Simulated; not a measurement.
# CH6FGeNSi: one molecule under many settings

Aim: run CH6FGeNSi under a spread of inputs, and see what each costs and gives.

Computed with an electronic-structure code, Gaussian basis. Level: the settings change from run to run.

## (1) The geometry

The geometry comes from an earlier relaxation with PBE0-D4 in a triple-zeta def2 set; it is a stationary point, not always the lowest conformer.

SMILES `N=C[SiH2][GeH2][F]`, 11 atoms, charge 0, spin multiplicity 1.

Atoms are counted from 1 here; the program's logs count them from 0.

Bond lengths: N1–C2 1.267 Å, N1–H6 1.023 Å, C2–Si3 1.900 Å, C2–H7 1.098 Å, Si3–Ge4 2.389 Å, Si3–H8 1.488 Å, Si3–H9 1.488 Å, Ge4–F5 1.761 Å, Ge4–H10 1.538 Å, Ge4–H11 1.538 Å. Angles: C2–N1–H6 112.5°, N1–C2–Si3 127.1°, N1–C2–H7 116.1°, Si3–C2–H7 116.8°, C2–Si3–Ge4 108.4°, C2–Si3–H8 110.6°, C2–Si3–H9 110.1°, Ge4–Si3–H8 109.7°, Ge4–Si3–H9 109.7°, H8–Si3–H9 108.3°, Si3–Ge4–F5 103.9°, Si3–Ge4–H10 116.2°, Si3–Ge4–H11 114.6°, F5–Ge4–H10 105.4°, F5–Ge4–H11 105.0°, H10–Ge4–H11 110.5°.

## (2) r2SCANh/6-31G

Set apart from the defaults: high accuracy.

The input, in.yaml:

```yaml
crystal:
  periodic: [false, false, false]
  atoms:
    - {symbol: N, position_ang: [-1.669097, 0.272421, 1.469395]}
    - {symbol: C, position_ang: [-0.429515, 0.176368, 1.713957]}
    - {symbol: Si, position_ang: [0.939741, -0.350449, 0.506952]}
    - {symbol: Ge, position_ang: [0.219708, 0.149025, -1.715415]}
    - {symbol: F, position_ang: [-1.488915, -0.275689, -1.710962]}
    - {symbol: H, position_ang: [-1.895071, 0.045390, 0.498167]}
    - {symbol: H, position_ang: [-0.120667, 0.410094, 2.741451]}
    - {symbol: H, position_ang: [2.205371, 0.376315, 0.799355]}
    - {symbol: H, position_ang: [1.198626, -1.809707, 0.634276]}
    - {symbol: H, position_ang: [0.848293, -0.693880, -2.837504]}
    - {symbol: H, position_ang: [0.256825, 1.643111, -2.079070]}
basis:
  gaussian: {orbitals: 6-31G}
hamiltonian: {xc: {name: r2SCANh}}
accuracy: high
```

Run with:

```
$ dft run in.yaml --threads 4 --pin off --events-out ev --progress --plain --max-ram 10444MiB
```

The program printed:

```text
Functional definition: r2SCANh
  name "r2SCANh"
  cite "Bursch, Neugebauer, Ehlert & Grimme, J. Chem. Phys. 156, 134105 (2022) doi:10.1063/5.0086040"
  cite "Furness, Kaplan, Ning, Perdew & Sun, J. Phys. Chem. Lett. 11, 8208 (2020) doi:10.1021/acs.jpclett.0c02405"
  cite "Furness, Kaplan, Ning, Perdew & Sun, J. Phys. Chem. Lett. 11, 9248 (2020) doi:10.1021/acs.jpclett.0c03077"
  parent r2scan
  parameter a = 0.1
  parameter k0 = 0.174
  parameter k1 = 0.065
  parameter a1 = 4.9479
  exchange = (1 - a)*r2scan_x(k0 = k0, k1 = k1, a1 = a1) + a*exact_x
  correlation = r2scan_c
1870 factors; integrals over basis functions are off by at most 7.3e-9 eV
mean field evaluation 1: about -69715.6771 eV, gradient 5.0e1 eV
mean field evaluation 2: about -69702.1474 eV, gradient 9.3e1 eV
mean field evaluation 4: about -69720.5100 eV, gradient 6.8e0 eV
mean field evaluation 8: about -69720.6959 eV, gradient 6.2e-1 eV
mean field evaluation 16: about -69720.6970 eV, gradient 6.3e-5 eV
mean field -69720.69700286 eV, -2562.1883564692 hartree, gradient 9.8e-8 eV, S^2 0.000000; 0 other end points of the search recorded, 0 dependent functions left out
reference -69720.69700386 eV, -2562.1883565060 hartree; 37, 37 occupied and 44, 44 virtual orbitals, 1870 factors
Total energy: -69720.69700386 eV, -2562.1883565060 hartree
```

Wall time 3.1 s (4 threads of Intel Xeon 6975P-C, shared host); peak memory 0.42 GiB.

## (3) rPW86-PBE/aug-pcseg-2

Set apart from the defaults: atoms shaken by 0.03 Å, D3(BJ) dispersion.

The input, in.yaml:

```yaml
crystal:
  periodic: [false, false, false]
  atoms:
    - {symbol: N, position_ang: [-1.682095, 0.202138, 1.495853]}
    - {symbol: C, position_ang: [-0.419373, 0.199362, 1.738349]}
    - {symbol: Si, position_ang: [0.945554, -0.363293, 0.454436]}
    - {symbol: Ge, position_ang: [0.204912, 0.133195, -1.658305]}
    - {symbol: F, position_ang: [-1.493170, -0.300069, -1.717754]}
    - {symbol: H, position_ang: [-1.903606, 0.045221, 0.518897]}
    - {symbol: H, position_ang: [-0.125922, 0.390275, 2.757206]}
    - {symbol: H, position_ang: [2.131944, 0.377132, 0.760305]}
    - {symbol: H, position_ang: [1.219336, -1.770636, 0.665662]}
    - {symbol: H, position_ang: [0.841910, -0.660205, -2.900673]}
    - {symbol: H, position_ang: [0.297190, 1.614751, -2.031553]}
basis:
  gaussian: {orbitals: aug-pcseg-2}
hamiltonian: {xc: {name: rPW86-PBE}, dispersion: d3bj}
```

The command is unchanged.

The program printed:

```text
Functional definition: rPW86-PBE
  name "rPW86-PBE"
  cite "Murray, Lee & Langreth, J. Chem. Theory Comput. 5, 2754 (2009) doi:10.1021/ct900365q"
  cite "Perdew, Burke & Ernzerhof, Phys. Rev. Lett. 77, 3865 (1996) doi:10.1103/PhysRevLett.77.3865"
  parent pbe
  exchange = rpw86_x
  correlation = pbe_c
1716 factors; their error is unknown
mean field evaluation 1: about -69770.7548 eV, gradient 7.5e1 eV
mean field evaluation 2: about -69677.8806 eV, gradient 1.8e2 eV
mean field evaluation 4: about -69780.4762 eV, gradient 2.6e1 eV
mean field evaluation 8: about -69781.8951 eV, gradient 3.4e-1 eV
mean field evaluation 16: about -69781.8365 eV, gradient 4.6e-4 eV
mean field -69781.83649496 eV, -2564.4351913623 hartree, gradient 1.2e-5 eV, S^2 0.000000; 0 other end points of the search recorded, 0 dependent functions left out
reference -69781.83667375 eV, -2564.4351979325 hartree; 37, 37 occupied and 348, 348 virtual orbitals, 1716 factors
Total energy: -69782.09949705 eV, -2564.4448565107 hartree
```

Run time: 7.5 s. Hardware: 4 threads of Intel Xeon 6975P-C, shared host; peak memory 0.87 GiB.

## (4) PBE0/def2-TZVPD

This run has charge +1, multiplicity 2, restricted open-shell orbitals, density fitting with def2-universal-jkfit.

The input, in.yaml:

```yaml
crystal:
  periodic: [false, false, false]
  atoms:
    - {symbol: N, position_ang: [-1.669097, 0.272421, 1.469395]}
    - {symbol: C, position_ang: [-0.429515, 0.176368, 1.713957]}
    - {symbol: Si, position_ang: [0.939741, -0.350449, 0.506952]}
    - {symbol: Ge, position_ang: [0.219708, 0.149025, -1.715415]}
    - {symbol: F, position_ang: [-1.488915, -0.275689, -1.710962]}
    - {symbol: H, position_ang: [-1.895071, 0.045390, 0.498167]}
    - {symbol: H, position_ang: [-0.120667, 0.410094, 2.741451]}
    - {symbol: H, position_ang: [2.205371, 0.376315, 0.799355]}
    - {symbol: H, position_ang: [1.198626, -1.809707, 0.634276]}
    - {symbol: H, position_ang: [0.848293, -0.693880, -2.837504]}
    - {symbol: H, position_ang: [0.256825, 1.643111, -2.079070]}
basis:
  gaussian: {orbitals: def2-TZVPD, fitting: {mean_field: def2-universal-jkfit}}
total_charge: 1
magnetization: {spin_polarized: false, initial_magnetization: 1}
hamiltonian: {xc: {name: PBE0}}
```

The command is unchanged.

The program printed, cut to the lines that bear on the results:

```text
Functional definition: PBE0
  name "PBE0"
  cite "Adamo & Barone, J. Chem. Phys. 110, 6158 (1999) doi:10.1063/1.478522"
  cite "Perdew, Burke & Ernzerhof, Phys. Rev. Lett. 77, 3865 (1996) doi:10.1103/PhysRevLett.77.3865"
  parent pbe
[...]
731 factors; integrals over basis functions are off by at most 1.6e0 eV
[...]
mean field -69714.52454224 eV, -2561.9615227254 hartree, gradient 9.0e-6 eV, S^2 0.750000; 4 other end points of the search recorded, 0 dependent functions left out
reference -69714.52458428 eV, -2561.9615242704 hartree; 37, 36 occupied and 228, 229 virtual orbitals, 731 factors
Total energy: -69714.52458428 eV, -2561.9615242704 hartree
```

Run time: 11 s. Hardware: 4 threads of Intel Xeon 6975P-C, shared host; peak memory 0.97 GiB.

## (5) B97M-V/def2-TZVP

This run has charge +1, multiplicity 2, atoms shaken by 0.08 Å, density fitting with cc-pVTZ-jkfit, the search for lower states set to full.

The input, in.yaml:

```yaml
crystal:
  periodic: [false, false, false]
  atoms:
    - {symbol: N, position_ang: [-1.682200, 0.385592, 1.504094]}
    - {symbol: C, position_ang: [-0.516957, 0.292646, 1.613039]}
    - {symbol: Si, position_ang: [0.989428, -0.125529, 0.562049]}
    - {symbol: Ge, position_ang: [0.195774, 0.120028, -1.676949]}
    - {symbol: F, position_ang: [-1.496427, -0.232602, -1.607523]}
    - {symbol: H, position_ang: [-1.819859, 0.198278, 0.438969]}
    - {symbol: H, position_ang: [-0.250042, 0.286806, 2.841604]}
    - {symbol: H, position_ang: [2.215409, 0.312360, 0.813307]}
    - {symbol: H, position_ang: [1.277723, -1.915969, 0.629266]}
    - {symbol: H, position_ang: [0.828553, -0.813146, -2.880039]}
    - {symbol: H, position_ang: [0.303070, 1.643212, -2.024549]}
basis:
  gaussian: {orbitals: def2-TZVP, fitting: {mean_field: cc-pVTZ-jkfit}}
total_charge: 1
magnetization: {spin_polarized: true, initial_magnetization: 1}
hamiltonian: {xc: {name: B97M-V}}
scf: {lower_state_search: full}
output: {forces: true}
```

Launched as before.

The program printed, cut to the lines that bear on the results:

```text
Functional definition: B97M-V
  name "B97M-V"
  cite "Mardirossian & Head-Gordon, J. Chem. Phys. 142, 074111 (2015) doi:10.1063/1.4907719"
  cite "Becke, J. Chem. Phys. 107, 8554 (1997) doi:10.1063/1.475007"
  cite "Vydrov & Van Voorhis, J. Chem. Phys. 133, 244103 (2010) doi:10.1063/1.3521275"
  # Of w^i u^j: cxij and so on, Table III.
[...]
  gx(w, u) = cx00 + cx01*u + cx02*u^2 + (cx10 + cx11*u)*w
  gss(w, u) = css00 + css02*u^2 + css10*w + (css32*w^3 + css42*w^4)*u^2
  gos(w, u) = cos00 + cos01*u + cos03*u^3 + cos10*w + cos32*w^3*u^2
[...]
      + integral(e_c_pw_mod_opposite_spin*gos(b97_w_opposite, b97_u_opposite)) + vv10(b, c)
745 factors; integrals over basis functions are off by at most 8.4e-1 eV
[...]
mean field -69715.05727532 eV, -2561.9811003049 hartree, gradient 2.5e-5 eV, S^2 0.753968; 7 other end points of the search recorded, 0 dependent functions left out
[...]
Atom 1 at    -0.516957     0.292646     1.613039 Å, force     4.828257    -0.160660     5.250645 eV/Å
Atom 2 at     0.989428    -0.125529     0.562049 Å, force    -1.712024    -5.201811    -1.056030 eV/Å
Atom 3 at     0.195774     0.120028    -1.676949 Å, force     0.685994     0.294251    -2.395776 eV/Å
Atom 4 at    -1.496427    -0.232602    -1.607523 Å, force    -0.179780    -0.008833     0.658374 eV/Å
Atom 5 at    -1.819859     0.198278     0.438969 Å, force    -1.847358     0.581784     1.346445 eV/Å
Atom 6 at    -0.250042     0.286806     2.841604 Å, force     0.398030     0.117935    -2.147597 eV/Å
Atom 7 at     2.215409     0.312360     0.813307 Å, force     3.116230     1.813659     1.037166 eV/Å
Atom 8 at     1.277723    -1.915969     0.629266 Å, force    -0.726898     2.724273     0.133896 eV/Å
Atom 9 at     0.828553    -0.813146    -2.880039 Å, force    -0.489745     0.639795     1.422028 eV/Å
Atom 10 at     0.303070     1.643212    -2.024549 Å, force    -0.091117    -0.360128     0.151012 eV/Å
Dipole moment:     0.494009     0.155649     0.857967 e Å
```

It took 13 s on 4 threads of Intel Xeon 6975P-C, shared host; peak memory 0.66 GiB.

Largest force 7.135 eV/Å, ⟨S²⟩ 0.754.

## (6) B2GP-PLYP/ANO-RCC-VTZP

The input, in.yaml:

```yaml
crystal:
  periodic: [false, false, false]
  atoms:
    - {symbol: N, position_ang: [-1.669097, 0.272421, 1.469395]}
    - {symbol: C, position_ang: [-0.429515, 0.176368, 1.713957]}
    - {symbol: Si, position_ang: [0.939741, -0.350449, 0.506952]}
    - {symbol: Ge, position_ang: [0.219708, 0.149025, -1.715415]}
    - {symbol: F, position_ang: [-1.488915, -0.275689, -1.710962]}
    - {symbol: H, position_ang: [-1.895071, 0.045390, 0.498167]}
    - {symbol: H, position_ang: [-0.120667, 0.410094, 2.741451]}
    - {symbol: H, position_ang: [2.205371, 0.376315, 0.799355]}
    - {symbol: H, position_ang: [1.198626, -1.809707, 0.634276]}
    - {symbol: H, position_ang: [0.848293, -0.693880, -2.837504]}
    - {symbol: H, position_ang: [0.256825, 1.643111, -2.079070]}
basis:
  gaussian: {orbitals: ANO-RCC-VTZP}
hamiltonian: {xc: {name: B2GP-PLYP}}
```

Same command.

The program printed, cut to the lines that bear on the results:

```text
Functional definition: B2GP-PLYP
  name "B2GP-PLYP"
  cite "Karton, Tarnopolsky, Lamère, Schatz & Martin, J. Phys. Chem. A 112, 12868 (2008) doi:10.1021/jp801805p"
  cite "Becke, Phys. Rev. A 38, 3098 (1988) doi:10.1103/PhysRevA.38.3098"
  cite "Lee, Yang & Parr, Phys. Rev. B 37, 785 (1988) doi:10.1103/PhysRevB.37.785"
[...]
1506 factors; integrals over basis functions are off by at most 1.1e-3 eV
[...]
mean field -70319.28728567 eV, -2584.1861436235 hartree, gradient 3.0e-6 eV, S^2 0.000000; 0 other end points of the search recorded, 0 dependent functions left out
17 core orbitals not correlated: weight in the atoms' cores, before any rotation towards them, 1.000 or more for the frozen orbitals, at most 0.000 for the correlated occupied ones
reference -70319.28745602 eV, -2584.1861498838 hartree; 20, 20 occupied and 214, 214 virtual orbitals, 1506 factors
second order -38.82547708 eV of doubles, -0.00000000 eV of singles
Total energy: -70333.26462777 eV, -2584.6998014715 hartree
Relativity: scalar
```

Wall time 9.5 s (4 threads of Intel Xeon 6975P-C, shared host); peak memory 0.9 GiB.

(Part 1 of 2 ends here.)
